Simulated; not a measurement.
# Sn3Bi: which structure is lowest, part 2 of 2

Aim: relax 2 candidate structures of Sn3Bi by the same steps and rank them by energy.

DFT r2SCAN, scalar-relativistic, plane waves, PAW.

### Step 6. The relaxation (candidate B)

input.yaml reads:

```yaml
crystal:
  lattice:
    - [0.0, 3.849017, 3.849017]
    - [3.849017, 0.0, 3.849017]
    - [3.849017, 3.849017, 0.0]
  atoms:
    - { symbol: Sn, position: [0.0, 0.0, 0.0] }
    - { symbol: Sn, position: [0.25, 0.25, 0.25] }
    - { symbol: Sn, position: [0.75, 0.75, 0.75] }
    - { symbol: Bi, position: [0.5, 0.5, 0.5] }
basis:
  ecutwfc: 500
kpoints:
  mp_grid: { grid: [10, 10, 10] }
hamiltonian:
  xc: r2scan
scf:
  occupations: { method: gaussian, width: 0.1 }
output:
  forces: true
  stress: true
  eigenvalues: true
relax:
  adjacent_minimum: "off"
  f_tol: 0.01
  max_steps: 80
  cell: { stress_tol: 0.05 }
```

Launch:

```console
$ dft run input.yaml --threads 1 --pin off --max-ram 3072MiB --backend cpu --events-out ev --progress --plain --runs-dir out
```

Output:

```text
Warning: RAYON_NUM_THREADS=1 ignored (pool sized by the plan → 1); use --threads N
Engine: dft, x86_64-unknown-linux-gnu
Pseudopotentials: kind: paw
Pseudopotential: Sn, paw, valence charge 14, recommended cutoff 500 eV (meta_gga), Sn.paw
Pseudopotential: Bi, paw, valence charge 15, recommended cutoff 500 eV (meta_gga), Bi.paw
Functional definition: r2SCAN
  parameter k0 = 0.174
  parameter k1 = 0.065
  parameter a1 = 4.9479
  exchange = r2scan_x(k0 = k0, k1 = k1, a1 = a1)
  correlation = r2scan_c
Crystal: 4 atoms, lattice volume = 114.046 Å³
Basis set: ecut = 500 eV, 2891 PW (Γ), exchange–correlation on 160×160×160 points (64 copies of the dense FFT grid, shifted against one another)
Bands: 35, of which v1, the nominal top of the filled ones, is band 29 counted from 1 (28 counted from 0)
Symmetry: 48 space group operations
Space group: Fm-3m (ITA 225), of the structure as read, at distance tolerance 4.8e-5 Å
k-points: 47 of 1000
Non-local potential: Sn, projectors of the file, l = 0: 2, l = 1: 2, l = 2: 2, l = 3: 2
Non-local potential: Bi, projectors of the file, l = 0: 2, l = 1: 2, l = 2: 2, l = 3: 2
PAW form: soft (Blöchl's): semilocal exchange-correlation on the pseudo side does not see the compensation charge
PAW frozen core: Sn, regenerated for the run's functional (the file was generated under x = pbe(κ = 0.804, μ = 0.2195149727645171), c = pbe(β = 0.06672455060314922))
PAW frozen core: Bi, regenerated for the run's functional (the file was generated under x = pbe(κ = 0.804, μ = 0.2195149727645171), c = pbe(β = 0.06672455060314922))
PAW one-centre angular grid: Sn, 590 points (default); XC on 249 of its mesh's 2787 points in the sphere
PAW one-centre angular grid: Bi, 590 points (default); XC on 160 Gauss nodes
Initial density: superposition of atomic densities (neutral atoms: chi_scale 0, normalization atom), corrected by the library's trained network
Initial wavefunctions: pseudopotential atomic-orbital guess
Functional: x = r2scan, c = r2scan; τ floored in thin density (d = 2e-4 eV/Å³)
SCF iter   1: F=—  HF=-30525.950112 eV  |F-HF|=—  |Δ(HF+E_count)|=         —  Δρ=4.11e-3  dr2=1.15e-2  dr2_τ=8.20e-4  ethr=1.77e-3  ⟨swp⟩=9.2  Hψ=7517  notcnv=0
preconditioner: auto → Resta (q_TF=auto, 2.430 Å⁻¹)  ε∞=2.7  [insulator: Δε(μ)=0.097 eV  Ē_g=20.188 eV  σ=0.100 eV  W_gap=0.51  n_scr=26 (ndim 8)  ℏωp=26.3 eV  f_vac=0.000  D(μ)=1.38/eV (n_scr^D=8)  ε∞_Penn≈2.7]
SCF iter   2: F=—  HF=-30525.977678 eV  |F-HF|=—  |Δ(HF+E_count)|=   2.76e-2  Δρ=1.84e-3  dr2=2.22e-3  dr2_τ=9.14e-5  ethr=2.02e-5  ⟨swp⟩=2.4  Hψ=3490  notcnv=0  defer=61
preconditioner: auto → Kerker (q_TF=auto, 2.430 Å⁻¹)  [metal: Δε(μ)=0.087 eV  Ē_g=20.143 eV  σ=0.100 eV  W_gap=0.46  n_scr=26 (ndim 8)  ℏωp=26.3 eV  f_vac=0.000  D(μ)=1.43/eV (n_scr^D=8)]
SCF iter   3: F=—  HF=-30525.979873 eV  |F-HF|=—  |Δ(HF+E_count)|=   2.20e-3  Δρ=5.28e-4  dr2=2.22e-4  dr2_τ=8.39e-6  ethr=3.89e-6  ⟨swp⟩=3.0  Hψ=3029  notcnv=0  defer=61
SCF iter   4: F=—  HF=-30525.980267 eV  |F-HF|=—  |Δ(HF+E_count)|=   3.94e-4  Δρ=1.60e-4  dr2=2.94e-5  dr2_τ=1.77e-7  ethr=3.90e-7  ⟨swp⟩=2.6  Hψ=2655  notcnv=0  defer=61
SCF iter   5: F=—  HF=-30525.980338 eV  |F-HF|=—  |Δ(HF+E_count)|=   7.07e-5  Δρ=4.68e-5  dr2=2.33e-6  dr2_τ=2.73e-8  ethr=5.16e-8  ⟨swp⟩=2.0  Hψ=2003  notcnv=0  defer=61
SCF iter   6: F=—  HF=-30525.980343 eV  |F-HF|=—  |Δ(HF+E_count)|=   4.91e-6  Δρ=1.03e-5  dr2=1.59e-7  dr2_τ=2.04e-9  ethr=4.09e-9  ⟨swp⟩=2.9  Hψ=3075  notcnv=0  defer=61
SCF iter   7: F=-30525.980343 eV  HF=-30525.980343 eV  |F-HF|=1.21e-8  |Δ(HF+E_count)|=   4.34e-9  Δρ=2.48e-6  dr2=5.34e-9  dr2_τ=1.12e-10  ethr=1.75e-10  ⟨swp⟩=9.6  Hψ=7791  notcnv=0
SCF 1 converged in 7 iterations: F = -30525.980343 eV  dr2 = 5.34e-9
relax step   1: F+E_penalty+E_count = -30525.98034270 eV  Δ(F+E_penalty+E_count) = +0.000e0 eV  max|allowed force component| = 9.396e-19 eV/Å  Δτ_max = 0.0000 Å  P = -0.362 GPa  Ω = 114.046 Å³  (7 SCF iters, dr2 threshold 1.00e-7 eV, accepted)
Crystal: 4 atoms, lattice volume = 112.992 Å³
Basis set: ecut = 500 eV, 2837 PW (Γ), exchange–correlation on 160×160×160 points (64 copies of the dense FFT grid, shifted against one another)
Initial density: handed on by an earlier stage of this run
Initial wavefunctions: those handed on with the density
iter 1 solved again at ethr=5.93e-8 eV; its pass at ethr=3.10e-3 eV (dr2=3.38e-5 eV) is discarded
SCF iter   1: F=—  HF=-30525.977140 eV  |F-HF|=—  |Δ(HF+E_count)|=         —  Δρ=1.08e-4  dr2=3.65e-5  dr2_τ=1.10e-3  ethr=5.93e-8  ⟨swp⟩=4.3  Hψ=10200  notcnv=0
preconditioner: auto → Kerker (q_TF=auto, 2.434 Å⁻¹)  [metal: Δε(μ)=0.081 eV  Ē_g=20.151 eV  σ=0.100 eV  W_gap=0.43  n_scr=26 (ndim 8)  ℏωp=26.4 eV  f_vac=0.000  D(μ)=1.46/eV (n_scr^D=8)]
SCF iter   2: F=—  HF=-30525.981214 eV  |F-HF|=—  |Δ(HF+E_count)|=   4.07e-3  Δρ=9.45e-5  dr2=1.68e-5  dr2_τ=1.68e-7  ethr=5.93e-8  ⟨swp⟩=2.9  Hψ=3160  notcnv=0
SCF iter   3: F=—  HF=-30525.981221 eV  |F-HF|=—  |Δ(HF+E_count)|=   7.63e-6  Δρ=4.01e-5  dr2=3.50e-6  dr2_τ=1.05e-7  ethr=2.95e-8  ⟨swp⟩=2.0  Hψ=2058  notcnv=0
SCF iter   4: F=-30525.981222 eV  HF=-30525.981222 eV  |F-HF|=1.90e-7  |Δ(HF+E_count)|=   7.35e-7  Δρ=1.10e-5  dr2=1.11e-7  dr2_τ=8.50e-9  ethr=5.75e-10  ⟨swp⟩=5.9  Hψ=8103  notcnv=0
SCF 2 converged in 4 iterations: F = -30525.981222 eV  dr2 = 1.11e-7
relax step   2: F+E_penalty+E_count = -30525.98122216 eV  Δ(F+E_penalty+E_count) = -8.795e-4 eV  max|allowed force component| = 3.238e-17 eV/Å  Δτ_max = 0.0000 Å  P = +0.119 GPa  Ω = 112.992 Å³  energy of the carried Pulay correction = +6.866e-5 eV  (4 SCF iters, dr2 threshold 3.28e-7 eV, accepted)
Crystal: 4 atoms, lattice volume = 113.251 Å³
iter 1 solved again at ethr=1.82e-8 eV; its pass at ethr=3.10e-3 eV (dr2=1.03e-5 eV) is discarded
SCF iter   1: F=—  HF=-30525.981038 eV  |F-HF|=—  |Δ(HF+E_count)|=         —  Δρ=2.91e-5  dr2=1.75e-6  dr2_τ=6.68e-5  ethr=1.82e-8  ⟨swp⟩=3.0  Hψ=8732  notcnv=0
preconditioner: auto → Kerker (q_TF=auto, 2.433 Å⁻¹)  [metal: Δε(μ)=0.077 eV  Ē_g=20.142 eV  σ=0.100 eV  W_gap=0.41  n_scr=26 (ndim 8)  ℏωp=26.3 eV  f_vac=0.000  D(μ)=1.47/eV (n_scr^D=8)]
SCF iter   2: F=—  HF=-30525.981300 eV  |F-HF|=—  |Δ(HF+E_count)|=   2.62e-4  Δρ=2.73e-5  dr2=9.37e-7  dr2_τ=9.57e-9  ethr=3.08e-9  ⟨swp⟩=2.9  Hψ=3179  notcnv=0
SCF iter   3: F=—  HF=-30525.981301 eV  |F-HF|=—  |Δ(HF+E_count)|=   7.19e-7  Δρ=8.52e-6  dr2=1.20e-7  dr2_τ=6.57e-9  ethr=1.64e-9  ⟨swp⟩=2.0  Hψ=2058  notcnv=0
SCF iter   4: F=-30525.981301 eV  HF=-30525.981301 eV  |F-HF|=4.19e-9  |Δ(HF+E_count)|=   6.21e-8  Δρ=2.15e-6  dr2=5.94e-9  dr2_τ=1.84e-10  ethr=6.20e-11  ⟨swp⟩=7.5  Hψ=7074  notcnv=0
SCF 3 converged in 4 iterations: F = -30525.981301 eV  dr2 = 5.94e-9
relax step   3: F+E_penalty+E_count = -30525.98130084 eV  Δ(F+E_penalty+E_count) = -7.868e-5 eV  max|allowed force component| = 2.327e-17 eV/Å  Δτ_max = 0.0000 Å  P = -0.001 GPa  Ω = 113.251 Å³  energy of the carried Pulay correction = +5.175e-5 eV  (4 SCF iters, dr2 threshold 3.53e-8 eV, accepted)
Initial wavefunctions: pseudopotential atomic-orbital guess (no wavefunctions were taken with the density)
iter 1 solved again at ethr=1.63e-8 eV; its pass at ethr=3.10e-3 eV (dr2=9.30e-6 eV) is discarded
SCF iter   1: F=—  HF=-30525.981256 eV  |F-HF|=—  |Δ(HF+E_count)|=         —  Δρ=5.55e-6  dr2=1.09e-8  dr2_τ=2.77e-8  ethr=1.63e-8  ⟨swp⟩=4.3  Hψ=12805  notcnv=0
preconditioner: auto → Kerker (q_TF=auto, 2.433 Å⁻¹)  [metal: Δε(μ)=0.078 eV  Ē_g=20.142 eV  σ=0.100 eV  W_gap=0.41  n_scr=26 (ndim 8)  ℏωp=26.3 eV  f_vac=0.000  D(μ)=1.46/eV (n_scr^D=8)]
SCF iter   2: F=—  HF=-30525.981249 eV  |F-HF|=—  |Δ(HF+E_count)|=   6.67e-6  Δρ=2.94e-6  dr2=3.67e-9  dr2_τ=4.79e-10  ethr=1.91e-11  ⟨swp⟩=2.9  Hψ=3179  notcnv=0
SCF iter   3: F=—  HF=-30525.981249 eV  |F-HF|=—  |Δ(HF+E_count)|=   4.94e-9  Δρ=3.88e-7  dr2=3.29e-10  dr2_τ=7.29e-12  ethr=6.45e-12  ⟨swp⟩=2.5  Hψ=2622  notcnv=0
SCF iter   4: F=-30525.981249 eV  HF=-30525.981249 eV  |F-HF|=1.46e-11  |Δ(HF+E_count)|=  2.91e-10  Δρ=1.55e-7  dr2=2.06e-11  dr2_τ=7.66e-13  ethr=1.00e-12  ⟨swp⟩=5.3  Hψ=7646  notcnv=0
SCF 4 converged in 4 iterations: F = -30525.981249 eV  dr2 = 2.06e-11
relax step   4: F+E_penalty+E_count = -30525.98124935 eV  Δ(F+E_penalty+E_count) = +5.149e-5 eV  max|allowed force component| = 2.436e-17 eV/Å  Δτ_max = 0.0000 Å  P = -0.001 GPa  Ω = 113.251 Å³  stress off target by 1.45e-3 GPa  SCF on the basis re-selected at this cell (its energy is not comparable with the rows above)  (4 SCF iters)
basis re-selected at this cell: Δ(F+E_penalty+E_count) = +5.149e-5 eV, ΔP = -0.001 GPa vs the last step (what re-selecting the basis moved, of the pressure what is left beyond the Pulay correction that the steps carried, after the strain that the cell walked since its last selection, with what the two solves' SCF thresholds leave and, on support functions, any second-order correction that the steps lacked; it is no measure of the basis error at this ecutwfc). This SCF's stress stands 1.45e-3 GPa from its target on what of the cell is left free (relax.cell.stress_tol is 5.00e-2 GPa) and its largest allowed force component is 2.44e-17 eV/Å (relax.f_tol is 1.00e-2 eV/Å): within both
SCF converged after 4 iterations
Free energy (F): -30525.981249 eV
Harris-Foulkes:  -30525.981249 eV  (|F-HF|=1.46e-11)
Internal energy: -30525.973934 eV  (E = F + TS)
E sigma→0 (E₀):  -30525.977592 eV
Entropy (-TS):   -0.007316 eV (-1.829 meV/atom)
Fermi energy:    10.966399 eV
--- Per-component energies (eV) ---
  E_band       = -365.992218
  E_kinetic    = 857.843385
  E_local      = -3887.197002  (includes V_loc(G=0)·N_el)
  E_nonlocal   = 461.669834
  E_hartree    = 2010.028647
  E_xc         = -1265.709704
  E_vxc        = -471.079761  (∫ρ·V_xc dr)
  E_paw        = -23160.869464  (= ΣΔE_a)
  E_vpaw       = -1378.394611  (= ΣTr[D̂ρ^β])
  E_aug_tail   = -0.000269  (compensation charges beyond the density's cutoff)
  E_vtau       = 31.108751  (kinetic-family band-sum trace: ∫τ·v_τ [+ j·A + Jᵃ·Aᵃ] dr)
  E_ewald      = -5544.820867
  E_core_change = 3.081507  (= ΣΔE_core)
  E_smearing   = -0.007316  (= −TS)
  E_closure    = 0.000000  (closes the sum)
  Σ components = -30525.981249   (vs F -30525.981249, Δ=0.00e0)
--- Forces (eV/Å), atoms counted from 1 ---
  atom   1  Sn    -0.00000000     0.00000000    -0.00000000
  atom   2  Sn    -0.00000000     0.00000000     0.00000000
  atom   3  Sn     0.00000000    -0.00000000    -0.00000000
  atom   4  Bi     0.00000000    -0.00000000     0.00000000
  max |Σ_I F_I| component: 8.67e-19 eV/Å
--- Stress (GPa, compression-positive) ---
       -0.001449      -0.000000      -0.000000
       -0.000000      -0.001449       0.000000
       -0.000000       0.000000      -0.001449
  P = ⅓ Tr σ = -0.0014 GPa (-0.014 kbar)
--- Band table (eV; the first three rows and the last of 47) ---
  k-point 0: bands = ["-12.7680", "-12.7680", "-12.7680", "-12.7540", "-12.7540", "-11.3341", "-11.3341", "-11.3209", "-11.3209", "-11.3209", "-11.3089", "-11.3089", "-11.3089", "-11.2481", "-11.2481", "-11.1892", "-11.1892", "-11.1730", "-11.1730", "-11.1730", "-1.8334", "3.0688", "5.5199", "7.7007", "8.8112", "8.8112", "8.8112", "9.4621", "9.4621", "9.4621", "10.1348", "10.1348", "10.1348", "15.1047", "15.1047"]
  k-point 1: bands = ["-12.7680", "-12.7680", "-12.7679", "-12.7537", "-12.7537", "-11.3322", "-11.3322", "-11.3296", "-11.3256", "-11.3256", "-11.3042", "-11.3042", "-11.2970", "-11.2498", "-11.2498", "-11.1901", "-11.1901", "-11.1767", "-11.1723", "-11.1723", "-1.7671", "2.9790", "5.3592", "7.3242", "8.2886", "8.5504", "8.5504", "9.7142", "9.7142", "10.1378", "10.1378", "10.3679", "10.8933", "15.4163", "15.4163"]
  k-point 2: bands = ["-12.7682", "-12.7682", "-12.7677", "-12.7531", "-12.7531", "-11.3347", "-11.3341", "-11.3341", "-11.3251", "-11.3251", "-11.2970", "-11.2970", "-11.2856", "-11.2548", "-11.2548", "-11.1926", "-11.1926", "-11.1842", "-11.1701", "-11.1701", "-1.5749", "2.7076", "4.9073", "6.6511", "8.2383", "8.2383", "8.3175", "9.4747", "9.4747", "10.7731", "10.7731", "11.6711", "12.4822", "16.1678", "16.2465"]
  k-point 46: bands = ["-12.7687", "-12.7681", "-12.7676", "-12.7523", "-12.7508", "-11.3472", "-11.3383", "-11.3280", "-11.3171", "-11.3031", "-11.3012", "-11.2933", "-11.2747", "-11.2676", "-11.2601", "-11.2081", "-11.2015", "-11.1860", "-11.1701", "-11.1549", "-0.4764", "2.6314", "3.0158", "3.1639", "7.7226", "8.0685", "9.2081", "9.6216", "13.0108", "13.3118", "13.6193", "13.9451", "14.6981", "15.0314", "15.3677"]
--- Relaxed structure (3 steps of the walk, 3 accepted, 1 SCFs on fresh bases) ---
  F+E_penalty+E_count = -30525.98124935 eV   max|allowed force component| = 2.436e-17 eV/Å   (the final SCF, on the basis selected at the relaxed cell)
  cell:  # Å, volume = 113.2507 Å³
    - [1.2101508578127028e-34, 3.8400511453104613, 3.8400511453104613]
    - [3.8400511453104613, -7.006136545231436e-35, 3.8400511453104613]
    - [3.8400511453104613, 3.8400511453104613, -1.9107645123358464e-34]
  atoms:
    - { symbol: Sn, position: [-6.19988654730526e-35, 5.05394349940556e-35, 3.6955968347000017e-35] }
    - { symbol: Sn, position: [0.25, 0.25, 0.25] }
    - { symbol: Sn, position: [0.75, 0.75, 0.75] }
    - { symbol: Bi, position: [0.5, 0.5, 0.5] }
```

Run time: 1.8 min. Hardware: 1 thread of Intel Xeon Platinum 8259CL at 2.50GHz (Skylake/Cascade Lake), shared host; peak memory 0.84 GiB.

The steps of the relaxation:

```
step  E - E(step 1) (eV/cell)  largest force component (eV/Å)  pressure (GPa)  volume (Å³)
   1                   0.0000                          0.0000           -0.36       114.05
   2                  -0.0009                          0.0000            0.12       112.99
   3                  -0.0010                          0.0000            0.00       113.25
   4                  -0.0009                          0.0000            0.00       113.25
```

Step 1 is the start. Step 4 repeats the geometry before it on a plane-wave basis chosen anew for that cell, so its energy need not be comparable with the rows above.

Lengths and angles in the start's conventional setting:

|  | before | after | change |
| --- | --- | --- | --- |
| a (Å) | 7.698 | 7.680 | -0.2 % |
| b (Å) | 7.698 | 7.680 | -0.2 % |
| c (Å) | 7.698 | 7.680 | -0.2 % |
| volume (Å³/atom) | 28.51 | 28.31 | -0.7 % |
| shortest distance (Å) | 3.333 | 3.326 | -0.2 % |
| space group (0.01 Å) | Fm-3m | Fm-3m | same |

The run keeps the 48 symmetry operations of the start, so it could not have lowered the symmetry.

### Step 7. Changing settings: mp_grid.grid [5, 5, 5], mp_grid.shift [0.5, 0.5, 0.5]

input.yaml reads:

```yaml
crystal:
  lattice:
    - [0.0, 3.8400511453, 3.8400511453]
    - [3.8400511453, 0.0, 3.8400511453]
    - [3.8400511453, 3.8400511453, 0.0]
  atoms:
    - { symbol: Sn, position: [0.0, 0.0, 0.0] }
    - { symbol: Sn, position: [0.25, 0.25, 0.25] }
    - { symbol: Sn, position: [0.75, 0.75, 0.75] }
    - { symbol: Bi, position: [0.5, 0.5, 0.5] }
basis:
  ecutwfc: 500
kpoints:
  mp_grid: { grid: [5, 5, 5], shift: [0.5, 0.5, 0.5] }
hamiltonian:
  xc: r2scan
scf:
  occupations: { method: gaussian, width: 0.1 }
output:
  forces: true
  eigenvalues: true
  stress: true
```

Launch:

```console
$ dft run input.yaml --threads 1 --pin off --max-ram 3072MiB --backend cpu --events-out ev --progress --plain --runs-dir out
```

Output, shortened:

```text
Warning: crystal.symmetry: narrowed to the stabiliser of the k-point mesh — unitary ops 48 → 12; excluded 36 operations that carry a point of the 5×5×5 mesh (shift [0.5, 0.5, 0.5]) off the mesh (the run samples exactly the mesh kpoints.mp_grid names, as under crystal.symmetry.detect: [...]
Warning: RAYON_NUM_THREADS=1 ignored (pool sized by the plan → 1); use --threads N
[...]
Pseudopotentials: kind: paw
Pseudopotential: Sn, paw, valence charge 14, recommended cutoff 500 eV (meta_gga), Sn.paw
Pseudopotential: Bi, paw, valence charge 15, recommended cutoff 500 eV (meta_gga), Bi.paw
Functional definition: r2SCAN
[...]
Crystal: 4 atoms, lattice volume = 113.251 Å³
Basis set: ecut = 500 eV, 2891 PW (Γ), exchange–correlation on 160×160×160 points (64 copies of the dense FFT grid, shifted against one another)
Bands: 35, of which v1, the nominal top of the filled ones, is band 29 counted from 1 (28 counted from 0)
Symmetry: 12 space group operations
k-points: 19 of 125
[...]
SCF iter   1: F=—  HF=-30525.941416 eV  |F-HF|=—  |Δ(HF+E_count)|=         —  Δρ=4.16e-3  dr2=1.23e-2  dr2_τ=8.73e-4  ethr=1.77e-3  ⟨swp⟩=9.8  Hψ=3143  notcnv=0
[...]
SCF iter   7: F=-30525.973868 eV  HF=-30525.973868 eV  |F-HF|=5.16e-9  |Δ(HF+E_count)|=   3.45e-7  Δρ=3.01e-6  dr2=1.70e-8  dr2_τ=2.89e-10  ethr=1.75e-10  ⟨swp⟩=10.6  Hψ=3312  notcnv=0
[...]
SCF converged after 7 iterations
Free energy (F): -30525.973868 eV
[...]
E sigma→0 (E₀):  -30525.968191 eV
Entropy (-TS):   -0.011354 eV (-2.839 meV/atom)
Fermi energy:    11.011817 eV
[...]
--- Forces (eV/Å), atoms counted from 1 ---
  atom   1  Sn    -0.00000000    -0.00000000    -0.00000000
  atom   2  Sn    -0.04836903    -0.04836903    -0.04836903
  atom   3  Sn     0.04836903     0.04836903     0.04836903
  atom   4  Bi     0.00000000     0.00000000     0.00000000
[...]
--- Stress (GPa, compression-positive) ---
        0.021186      -1.785415      -1.785415
       -1.785415       0.021186      -1.785415
       -1.785415      -1.785415       0.021186
  P = ⅓ Tr σ = 0.0212 GPa (0.212 kbar)
--- Band table (eV; the first three rows and the last of 19) ---
[...]
```

It took 15 s on 1 thread of Intel Xeon Platinum 8259CL at 2.50GHz (Skylake/Cascade Lake), shared host; peak memory 0.73 GiB.

```tsv
run	ending	energy change	pressure (GPa)	gap (eV)	force (eV/Å)	cycles	time
step 6	converged	0	0.0	0.00	0.00	-	1.8 min
variant	converged	+1.8 meV/atom	0.0	0.00	0.08	7	15 s
```

Changing the k-point mesh moves the energy by +1.8 meV/atom, and the largest force goes from 0.00 to 0.08 eV/Å. Sampling errors of the energy have no fixed sign.

### Step 8. Ranking

The summary covers parts 1 to 2.

Formation energies count from the elements, computed with the same settings in runs not shown here.

```
candidate                                                             start  space group at the end  atoms  volume (Å³/atom)  energy above the lowest (meV/atom)  gap on the mesh (eV)  formation energy (eV/atom)
        B  structure listed in a database for this formula (Fm-3m, No. 225)                   Fm-3m      4             28.31                                 0.0                  0.00                      +0.250
        A  structure listed in a database for this formula (Pm-3m, No. 221)                   Pm-3m      4             28.51                                 1.4                  0.00                      +0.251
```

What this shows: B and A end within 1.4 meV/atom of each other, too close to rank at this accuracy. The ranking holds among these candidates alone. The lowest formation energy here, +0.25 eV/atom, is positive, so the elements lie lower than the structures tried; another structure of the compound can lie lower. The runs treat Bi without spin-orbit coupling.
